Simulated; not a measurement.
## YbH3: the effect of Hubbard term

Crystal: YbH3.

```
CELL_PARAMETERS angstrom
0.00000 2.60497 2.60497
2.60497 0.00000 2.60497
2.60497 2.60497 0.00000
ATOMIC_POSITIONS crystal
Yb 0.00000 0.00000 0.00000
H 0.50000 0.50000 0.50000
H 0.25000 0.25000 0.25000
H 0.75000 0.75000 0.75000
```

The cell comes from a database or a generator and needn't be the stable form of this composition.

Alike in all runs:

| Item | Value |
| --- | --- |
| Program | unnamed code |
| Task | projected density of states |
| Functional | PBE |
| Potentials or basis | built-in PAW |
| Cutoff | 420 eV (not typed: the program's choice for these potentials) |
| k mesh | 9 × 9 × 9 |
| Occupations | fermi-dirac, width 0.05 eV |
| Spin | collinear spin, ferromagnetic start |
| Starting moments | [1.0, 0.0, 0.0, 0.0] μB |
| Hubbard projectors | ortho-atomic (the default) |
| Double counting | fll (the default) |

```csv
Hubbard term,pressure (GPa),moment (μB)
none,-5.4,0.17
Yb f U = 1 eV,-4.9,0.15
Yb f U = 2 eV,-4.3,0.33
Yb f U = 3 eV,-3.9,0.35
Yb f U = 4 eV,-3.6,0.36
Yb f U = 5 eV,-3.2,0.36
Yb f U = 6 eV,-2.1,0.00
Yb f U = 8 eV,?,?
```

Task: What does the run with Hubbard term Yb f U = 8 eV give?

Result: Pressure -0.9 GPa; moment 0.00 μB.

Worked out: A parabola through the other rows of the pressure, of slope 0.714 GPa per eV there, extrapolates to -1.0 GPa, against the run's -0.9. The moment follows no smooth curve through the other rows.

Caveats: spin-orbit coupling is left out, which moves the levels of the heavy elements; the magnetic or orbital state may not be the lowest (some runs); without U or exact exchange the f levels are misplaced, which can close gaps and shift moments and volumes (some runs).

Run times: 8 timed runs behind this (inputs of 4 atoms) took 5.9 to 54 s of wall time each (median 34 s), on 2 threads of Arm Neoverse V2. Launch command: `dft run input.yaml --threads 2 --pin off --max-ram 5632MiB --backend cpu --events-out ev --progress --plain --runs-dir out`. The hosts were shared with other jobs. The program was a development build.
